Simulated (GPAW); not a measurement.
Crystal: In3As.

```
CELL_PARAMETERS angstrom
4.67168 0.00000 0.00000
0.00000 4.67168 0.00000
0.00000 0.00000 4.67168
ATOMIC_POSITIONS crystal
In 0.50000 0.50000 0.00000
In 0.50000 0.00000 0.50000
In 0.00000 0.50000 0.50000
As 0.00000 0.00000 0.00000
```

The cell comes from a database or a generator and needn't be the stable form of this composition.

- Program: GPAW 26.7.0
- Task: relaxation of cell and atoms
- Functional: PBEsol
- Dispersion: D4
- Potentials or basis: PAW data sets generated in the run's folder for this functional
- Cutoff: 600 eV
- Basis: pw
- k mesh: 6 × 6 × 6
- Occupations: fermi-dirac, width 0.05 eV
- Spin: no spin polarisation

At the start: pressure -4.0 GPa; volume 25.49 Å³/atom.

**Question.** How do energy, volume and symmetry change on relaxing?

**Answer.** Over 4 steps the energy falls by 28.9 meV/atom and the volume is 23.31 Å³/atom (-8.6 %); space group Pm-3m (No. 221, to 0.05 Å).

The path:
| step | energy change (eV) | largest force (eV/Å) | pressure (GPa) | volume (Å³) |
| --- | --- | --- | --- | --- |
| 1 | 0.0000 | 0.0000 | -4.01 | 101.96 |
| 2 | -0.0165 | 0.0000 | -3.77 | 101.26 |
| 3 | -0.1124 | 0.0000 | 0.66 | 92.01 |
| 4 | -0.1154 | 0.0000 | -0.06 | 93.23 |

Final structure:
```xyz
4
Lattice="4.5343 0.0000 0.0000 0.0000 4.5343 0.0000 0.0000 0.0000 4.5343" Properties=species:S:1:pos:R:3 pbc="T T T"
In    2.2672    2.2672    0.0000
In    2.2672    0.0000    2.2672
In    0.0000    2.2672    2.2672
As    0.0000    0.0000    0.0000
```

Caveat: the real-space grid changes only in steps as the cell moves; pairwise dispersion overbinds metals, which lowers pressure and volume.

Time and hardware: the PBEsol+D4 cell relaxation behind this (4 atoms in its input) took 2.8 min on one thread of Arm Neoverse V1. The host was shared with other jobs.
